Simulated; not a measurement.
# ZrHO2 (doublet): PBE, r2SCAN, PBE0, B3LYP, wB97M-V, B2PLYP, RPA-PBE over vertical spin and charge gaps, def2-SVP

How well do these functionals follow the top wave-function level for ZrHO2 (doublet) over vertical spin and charge gaps?

Program: an electronic-structure code, Gaussian basis. Level of theory: def2-SVP, all electrons in the functionals, frozen cores in the correlation of double hybrids and RPA. These are calculated values, not measurements.

To be run: PBE, r2SCAN, PBE0, B3LYP, wB97M-V, B2PLYP, RPA-PBE, at charge 0, doublet; charge 0, quartet; charge 1, singlet; charge 1, triplet.

5 further runs of the same task are left out: 5 set aside as unsound or not needed.

### Step 1. What is computed

The geometry is a PBE0/def2-TZVP stationary point (not a proven minimum). No spin-orbit coupling is included. Elements past krypton take def2 core potentials.

4 atoms, charge 0, spin multiplicity 2.

Atoms are counted from 1 here; the program's logs count them from 0.

Bond lengths: Zr1–O2 1.938 Å, Zr1–O3 1.742 Å, Zr1–H4 1.885 Å. Angles: O2–Zr1–O3 104.3°, O2–Zr1–H4 110.2°, O3–Zr1–H4 108.4°.

No dispersion term is added; wB97M-V holds VV10 nonlocal correlation. B3LYP takes the VWN-RPA correlation.

The geometry shown and the zero of energy belong to the point charge 0, doublet. The yardstick, UCCSD(T), and other wave-function levels (R restricted, U unrestricted, valence and pair active spaces) come from earlier runs.

### Step 2. PBE, charge 0, doublet

The input, in.yaml:

```yaml
crystal:
  periodic: [false, false, false]
  atoms:
    - {symbol: Zr, position_ang: [0.054031, 0.272133, 0.058303]}
    - {symbol: O, position_ang: [-0.107193, -0.680367, -1.621460]}
    - {symbol: O, position_ang: [-0.114763, -0.965488, 1.273174]}
    - {symbol: H, position_ang: [-1.366892, 1.495715, 0.251735]}
basis:
  gaussian: {orbitals: def2-SVP}
magnetization: {spin_polarized: true, initial_magnetization: 1}
hamiltonian: {xc: {name: PBE}}
output: {orbitals: {seedname: orbitals}}
```

On the command line:

```
$ dft run in.yaml --threads 1 --pin off --events-out ev --progress --plain --max-ram 4096MiB --backend cpu
```

The log of the run, shortened:

```text
Functional definition: PBE
  name "PBE"
  cite "Perdew, Burke & Ernzerhof, Phys. Rev. Lett. 77, 3865 (1996) doi:10.1103/PhysRevLett.77.3865"
  parent pbe
[...]
622 factors; their error is unknown
[...]
mean field -5383.36901950 eV, -197.8351624880 hartree, gradient 3.9e-6 eV, S^2 0.760091; 8 other end points of the search recorded, 0 dependent functions left out
reference -5383.36907567 eV, -197.8351645523 hartree; 15, 14 occupied and 49, 50 virtual orbitals, 622 factors
Total energy: -5383.36907567 eV, -197.8351645523 hartree
```

It took 5 s on 1 thread of AMD EPYC 7R13, shared host.

From the report: ⟨S²⟩ of the determinant 0.760 (pure doublet: 0.75).

### Step 3. PBE, charge 0, quartet

Edit in.yaml of step 2 so:

```diff
@@ -9,3 +9,3 @@
   gaussian: {orbitals: def2-SVP}
-magnetization: {spin_polarized: true, initial_magnetization: 1}
+magnetization: {spin_polarized: true, initial_magnetization: 3}
 hamiltonian: {xc: {name: PBE}}
```

The command is unchanged.

The log of the run, shortened:

```text
Functional definition: PBE
  name "PBE"
  cite "Perdew, Burke & Ernzerhof, Phys. Rev. Lett. 77, 3865 (1996) doi:10.1103/PhysRevLett.77.3865"
  parent pbe
[...]
622 factors; their error is unknown
[...]
mean field -5379.90470458 eV, -197.7078512629 hartree, gradient 1.3e-5 eV, S^2 3.763534; 10 other end points of the search recorded, 0 dependent functions left out
reference -5379.90476356 eV, -197.7078534305 hartree; 16, 13 occupied and 48, 51 virtual orbitals, 622 factors
Total energy: -5379.90476356 eV, -197.7078534305 hartree
```

It took 9 s on 1 thread of AMD EPYC 7R13, shared host.

From the report: ⟨S²⟩ of the determinant 3.764 (pure quartet: 3.75).

From charge 0, doublet: +3.464 eV.

### Step 4. PBE, charge 1, singlet

Edit in.yaml of step 3 so:

```diff
@@ -9,3 +9,4 @@
   gaussian: {orbitals: def2-SVP}
-magnetization: {spin_polarized: true, initial_magnetization: 3}
+total_charge: 1
+magnetization: {spin_polarized: true, initial_magnetization: 0}
 hamiltonian: {xc: {name: PBE}}
```

Same command.

The log of the run, shortened:

```text
Functional definition: PBE
  name "PBE"
  cite "Perdew, Burke & Ernzerhof, Phys. Rev. Lett. 77, 3865 (1996) doi:10.1103/PhysRevLett.77.3865"
  parent pbe
[...]
622 factors; their error is unknown
[...]
mean field -5373.23994997 eV, -197.4629260487 hartree, gradient 2.2e-5 eV, S^2 1.007303; 15 other end points of the search recorded, 0 dependent functions left out
reference -5373.24002418 eV, -197.4629287756 hartree; 14, 14 occupied and 50, 50 virtual orbitals, 622 factors
Total energy: -5373.24002418 eV, -197.4629287756 hartree
```

It took 13 s on 1 thread of AMD EPYC 7R13, shared host.

From the report: ⟨S²⟩ of the determinant 1.007 (pure singlet: 0.00). The determinant is far from a pure spin state, so its energy mixes those of several spin states (harmless only where they are near-degenerate, as at dissociation).

From charge 0, doublet: +10.129 eV.

### Step 5. PBE, charge 1, triplet

Edit in.yaml of step 4 so:

```diff
@@ -10,3 +10,3 @@
 total_charge: 1
-magnetization: {spin_polarized: true, initial_magnetization: 0}
+magnetization: {spin_polarized: true, initial_magnetization: 2}
 hamiltonian: {xc: {name: PBE}}
```

Same command.

The log of the run, shortened:

```text
Functional definition: PBE
  name "PBE"
  cite "Perdew, Burke & Ernzerhof, Phys. Rev. Lett. 77, 3865 (1996) doi:10.1103/PhysRevLett.77.3865"
  parent pbe
[...]
622 factors; their error is unknown
[...]
mean field -5373.36809349 eV, -197.4676352361 hartree, gradient 3.5e-5 eV, S^2 2.025397; 8 other end points of the search recorded, 0 dependent functions left out
reference -5373.36816770 eV, -197.4676379634 hartree; 15, 13 occupied and 49, 51 virtual orbitals, 622 factors
Total energy: -5373.36816770 eV, -197.4676379634 hartree
```

Wall time 7.5 s (1 thread of AMD EPYC 7R13, shared host).

From the report: ⟨S²⟩ of the determinant 2.025 (pure triplet: 2.00).

From charge 0, doublet: +10.001 eV.

### Step 6. r2SCAN, charge 0, doublet

Edit in.yaml of step 5 so:

```diff
@@ -9,5 +9,4 @@
   gaussian: {orbitals: def2-SVP}
-total_charge: 1
-magnetization: {spin_polarized: true, initial_magnetization: 2}
-hamiltonian: {xc: {name: PBE}}
-output: {orbitals: {seedname: orbitals}}
+magnetization: {spin_polarized: true, initial_magnetization: 1}
+hamiltonian: {xc: {name: r2SCAN}}
+output: {forces: true}
```

The command is unchanged.

The log of the run:

```text
Functional definition: r2SCAN
  name "r2SCAN"
  cite "Furness, Kaplan, Ning, Perdew & Sun, J. Phys. Chem. Lett. 11, 8208 (2020) doi:10.1021/acs.jpclett.0c02405"
  cite "Furness, Kaplan, Ning, Perdew & Sun, J. Phys. Chem. Lett. 11, 9248 (2020) doi:10.1021/acs.jpclett.0c03077"
  parent r2scan
  parameter k0 = 0.174
  parameter k1 = 0.065
  parameter a1 = 4.9479
  exchange = r2scan_x(k0 = k0, k1 = k1, a1 = a1)
  correlation = r2scan_c
622 factors; their error is unknown
mean field evaluation 1: about -5362.6136 eV, gradient 7.1e1 eV
mean field evaluation 2: about -4937.5163 eV, gradient 2.3e2 eV
mean field evaluation 4: about -5374.8009 eV, gradient 4.5e1 eV
mean field evaluation 8: about -5385.5946 eV, gradient 2.1e0 eV
mean field evaluation 16: about -5385.6062 eV, gradient 6.9e-3 eV
mean field evaluation 32: about -5385.6062 eV, gradient 1.8e-5 eV
mean field -5385.60623054 eV, -197.9173784772 hartree, gradient 1.8e-5 eV, S^2 0.765855; 5 other end points of the search recorded, 0 dependent functions left out
the calculation of the forces begins
reference -5385.60627974 eV, -197.9173802854 hartree; 15, 14 occupied and 49, 50 virtual orbitals, 622 factors
Total energy: -5385.60627974 eV, -197.9173802854 hartree
Atom 0 at     0.054031     0.272133     0.058303 Å, force     0.161034     0.607459    -1.011826 eV/Å
Atom 1 at    -0.107193    -0.680367    -1.621460 Å, force     0.005869     0.144998     0.305771 eV/Å
Atom 2 at    -0.114763    -0.965488     1.273174 Å, force    -0.133305    -0.740759     0.698204 eV/Å
Atom 3 at    -1.366892     1.495715     0.251735 Å, force    -0.033598    -0.011698     0.007850 eV/Å
Dipole moment:     0.927369     0.665921    -0.016806 e Å
```

Wall time 9 s (1 thread of AMD EPYC 7R13, shared host).

From the report: ⟨S²⟩ of the determinant 0.766 (pure doublet: 0.75).

### Step 7. r2SCAN, charge 0, quartet

Edit in.yaml of step 6 so:

```diff
@@ -9,4 +9,3 @@
   gaussian: {orbitals: def2-SVP}
-magnetization: {spin_polarized: true, initial_magnetization: 1}
+magnetization: {spin_polarized: true, initial_magnetization: 3}
 hamiltonian: {xc: {name: r2SCAN}}
-output: {forces: true}
```

Same command.

The log of the run, shortened:

```text
Functional definition: r2SCAN
  name "r2SCAN"
  cite "Furness, Kaplan, Ning, Perdew & Sun, J. Phys. Chem. Lett. 11, 8208 (2020) doi:10.1021/acs.jpclett.0c02405"
  cite "Furness, Kaplan, Ning, Perdew & Sun, J. Phys. Chem. Lett. 11, 9248 (2020) doi:10.1021/acs.jpclett.0c03077"
  parent r2scan
[...]
622 factors; their error is unknown
[...]
mean field -5382.08519122 eV, -197.7879826691 hartree, gradient 1.5e-5 eV, S^2 3.773852; 10 other end points of the search recorded, 0 dependent functions left out
reference -5382.08524058 eV, -197.7879844830 hartree; 16, 13 occupied and 48, 51 virtual orbitals, 622 factors
Total energy: -5382.08524058 eV, -197.7879844830 hartree
```

Wall time 16 s (1 thread of AMD EPYC 7R13, shared host).

From the report: ⟨S²⟩ of the determinant 3.774 (pure quartet: 3.75).

From charge 0, doublet: +3.521 eV.

### Step 8. r2SCAN, charge 1, singlet

Edit in.yaml of step 7 so:

```diff
@@ -9,3 +9,4 @@
   gaussian: {orbitals: def2-SVP}
-magnetization: {spin_polarized: true, initial_magnetization: 3}
+total_charge: 1
+magnetization: {spin_polarized: true, initial_magnetization: 0}
 hamiltonian: {xc: {name: r2SCAN}}
```

The command is unchanged.

The log of the run, shortened:

```text
Functional definition: r2SCAN
  name "r2SCAN"
  cite "Furness, Kaplan, Ning, Perdew & Sun, J. Phys. Chem. Lett. 11, 8208 (2020) doi:10.1021/acs.jpclett.0c02405"
  cite "Furness, Kaplan, Ning, Perdew & Sun, J. Phys. Chem. Lett. 11, 9248 (2020) doi:10.1021/acs.jpclett.0c03077"
  parent r2scan
[...]
622 factors; their error is unknown
[...]
mean field -5375.40907036 eV, -197.5426397526 hartree, gradient 2.4e-5 eV, S^2 1.016052; 11 other end points of the search recorded, 0 dependent functions left out
reference -5375.40912084 eV, -197.5426416078 hartree; 14, 14 occupied and 50, 50 virtual orbitals, 622 factors
Total energy: -5375.40912084 eV, -197.5426416078 hartree
```

It took 21 s on 1 thread of AMD EPYC 7R13, shared host.

From the report: ⟨S²⟩ of the determinant 1.016 (pure singlet: 0.00). The determinant is far from a pure spin state, so its energy mixes those of several spin states (harmless only where they are near-degenerate, as at dissociation).

From charge 0, doublet: +10.197 eV.

### Step 9. r2SCAN, charge 1, triplet

Edit in.yaml of step 8 so:

```diff
@@ -10,3 +10,4 @@
 total_charge: 1
-magnetization: {spin_polarized: true, initial_magnetization: 0}
+magnetization: {spin_polarized: true, initial_magnetization: 2}
 hamiltonian: {xc: {name: r2SCAN}}
+output: {forces: true}
```

Launched as before.

The log of the run:

```text
Functional definition: r2SCAN
  name "r2SCAN"
  cite "Furness, Kaplan, Ning, Perdew & Sun, J. Phys. Chem. Lett. 11, 8208 (2020) doi:10.1021/acs.jpclett.0c02405"
  cite "Furness, Kaplan, Ning, Perdew & Sun, J. Phys. Chem. Lett. 11, 9248 (2020) doi:10.1021/acs.jpclett.0c03077"
  parent r2scan
  parameter k0 = 0.174
  parameter k1 = 0.065
  parameter a1 = 4.9479
  exchange = r2scan_x(k0 = k0, k1 = k1, a1 = a1)
  correlation = r2scan_c
622 factors; their error is unknown
mean field evaluation 1: about -5346.0192 eV, gradient 8.3e1 eV
mean field evaluation 2: about -4911.3305 eV, gradient 2.5e2 eV
mean field evaluation 4: about -5268.6542 eV, gradient 1.4e2 eV
mean field evaluation 8: about -5375.5206 eV, gradient 5.9e-1 eV
mean field evaluation 16: about -5375.5126 eV, gradient 2.7e-5 eV
mean field evaluation 32: about -5375.3199 eV, gradient 1.5e0 eV
mean field -5375.51261118 eV, -197.5464448075 hartree, gradient 2.7e-5 eV, S^2 2.041046; 10 other end points of the search recorded, 0 dependent functions left out
the calculation of the forces begins
reference -5375.51266075 eV, -197.5464466293 hartree; 15, 13 occupied and 49, 51 virtual orbitals, 622 factors
Total energy: -5375.51266075 eV, -197.5464466293 hartree
Atom 0 at     0.054031     0.272133     0.058303 Å, force     0.545741    -1.115441    -0.876702 eV/Å
Atom 1 at    -0.107193    -0.680367    -1.621460 Å, force     0.231109     0.219126     0.785143 eV/Å
Atom 2 at    -0.114763    -0.965488     1.273174 Å, force     0.116246    -0.118083    -0.130220 eV/Å
Atom 3 at    -1.366892     1.495715     0.251735 Å, force    -0.893096     1.014398     0.221780 eV/Å
Dipole moment:     0.236489     1.187045     0.052130 e Å
```

Wall time 12 s (1 thread of AMD EPYC 7R13, shared host).

From the report: ⟨S²⟩ of the determinant 2.041 (pure triplet: 2.00).

From charge 0, doublet: +10.094 eV.

### Step 10. PBE0, charge 0, doublet

Edit in.yaml of step 9 so:

```diff
@@ -9,5 +9,4 @@
   gaussian: {orbitals: def2-SVP}
-total_charge: 1
-magnetization: {spin_polarized: true, initial_magnetization: 2}
-hamiltonian: {xc: {name: r2SCAN}}
-output: {forces: true}
+magnetization: {spin_polarized: true, initial_magnetization: 1}
+hamiltonian: {xc: {name: PBE0}}
+output: {forces: true, orbitals: {seedname: orbitals}}
```

The command is unchanged.

The log of the run:

```text
Functional definition: PBE0
  name "PBE0"
  cite "Adamo & Barone, J. Chem. Phys. 110, 6158 (1999) doi:10.1063/1.478522"
  cite "Perdew, Burke & Ernzerhof, Phys. Rev. Lett. 77, 3865 (1996) doi:10.1103/PhysRevLett.77.3865"
  parent pbe
  parameter a = 0.25
  parameter kappa = 0.804
  parameter beta = 0.06672455060314922
  exchange = (1 - a)*pbe_x(kappa = kappa, mu = beta*pi^2/3) + a*exact_x
  correlation = pbe_c(beta = beta)
635 factors; integrals over basis functions are off by at most 9.4e-4 eV
mean field evaluation 1: about -5359.5889 eV, gradient 6.9e1 eV
mean field evaluation 2: about -4982.7328 eV, gradient 2.3e2 eV
mean field evaluation 4: about -5380.9945 eV, gradient 1.4e1 eV
mean field evaluation 8: about -5381.9748 eV, gradient 3.8e-1 eV
mean field evaluation 16: about -5382.0345 eV, gradient 3.7e-2 eV
mean field evaluation 32: about -5382.0348 eV, gradient 3.5e-4 eV
mean field -5382.03482755 eV, -197.7861318383 hartree, gradient 1.1e-5 eV, S^2 0.766284; 4 other end points of the search recorded, 0 dependent functions left out
the calculation of the forces begins
reference -5382.03487215 eV, -197.7861334773 hartree; 15, 14 occupied and 49, 50 virtual orbitals, 635 factors
Total energy: -5382.03487215 eV, -197.7861334773 hartree
Atom 0 at     0.054031     0.272133     0.058303 Å, force     0.001169     0.068389    -0.074940 eV/Å
Atom 1 at    -0.107193    -0.680367    -1.621460 Å, force     0.001573     0.001272     0.037429 eV/Å
Atom 2 at    -0.114763    -0.965488     1.273174 Å, force    -0.009756    -0.063589     0.036896 eV/Å
Atom 3 at    -1.366892     1.495715     0.251735 Å, force     0.007014    -0.006073     0.000615 eV/Å
Dipole moment:     0.928271     0.705922    -0.064130 e Å
```

It took 6.5 s on 1 thread of AMD EPYC 7R13, shared host.

From the report: ⟨S²⟩ of the determinant 0.766 (pure doublet: 0.75).

### Step 11. PBE0, charge 0, quartet

Edit in.yaml of step 10 so:

```diff
@@ -9,4 +9,4 @@
   gaussian: {orbitals: def2-SVP}
-magnetization: {spin_polarized: true, initial_magnetization: 1}
+magnetization: {spin_polarized: true, initial_magnetization: 3}
 hamiltonian: {xc: {name: PBE0}}
-output: {forces: true, orbitals: {seedname: orbitals}}
+output: {orbitals: {seedname: orbitals}}
```

Launched as before.

The log of the run, shortened:

```text
Functional definition: PBE0
  name "PBE0"
  cite "Adamo & Barone, J. Chem. Phys. 110, 6158 (1999) doi:10.1063/1.478522"
  cite "Perdew, Burke & Ernzerhof, Phys. Rev. Lett. 77, 3865 (1996) doi:10.1103/PhysRevLett.77.3865"
  parent pbe
[...]
635 factors; integrals over basis functions are off by at most 9.4e-4 eV
[...]
mean field -5378.33547016 eV, -197.6501829616 hartree, gradient 1.1e-5 eV, S^2 3.779279; 6 other end points of the search recorded, 0 dependent functions left out
reference -5378.33551579 eV, -197.6501846385 hartree; 16, 13 occupied and 48, 51 virtual orbitals, 635 factors
Total energy: -5378.33551579 eV, -197.6501846385 hartree
```

It took 11 s on 1 thread of AMD EPYC 7R13, shared host.

From the report: ⟨S²⟩ of the determinant 3.779 (pure quartet: 3.75).

From charge 0, doublet: +3.699 eV.

### Step 12. PBE0, charge 1, singlet

Edit in.yaml of step 11 so:

```diff
@@ -9,3 +9,4 @@
   gaussian: {orbitals: def2-SVP}
-magnetization: {spin_polarized: true, initial_magnetization: 3}
+total_charge: 1
+magnetization: {spin_polarized: true, initial_magnetization: 0}
 hamiltonian: {xc: {name: PBE0}}
```

Same command.

The log of the run, shortened:

```text
Functional definition: PBE0
  name "PBE0"
  cite "Adamo & Barone, J. Chem. Phys. 110, 6158 (1999) doi:10.1063/1.478522"
  cite "Perdew, Burke & Ernzerhof, Phys. Rev. Lett. 77, 3865 (1996) doi:10.1103/PhysRevLett.77.3865"
  parent pbe
[...]
635 factors; integrals over basis functions are off by at most 9.4e-4 eV
[...]
mean field -5371.70426680 eV, -197.4064907331 hartree, gradient 1.3e-5 eV, S^2 1.019440; 11 other end points of the search recorded, 0 dependent functions left out
reference -5371.70432357 eV, -197.4064928192 hartree; 14, 14 occupied and 50, 50 virtual orbitals, 635 factors
Total energy: -5371.70432357 eV, -197.4064928192 hartree
```

Wall time 13 s (1 thread of AMD EPYC 7R13, shared host).

From the report: ⟨S²⟩ of the determinant 1.019 (pure singlet: 0.00). The determinant is far from a pure spin state, so its energy mixes those of several spin states (harmless only where they are near-degenerate, as at dissociation).

From charge 0, doublet: +10.331 eV.

(Continued in part 2 of 3.)
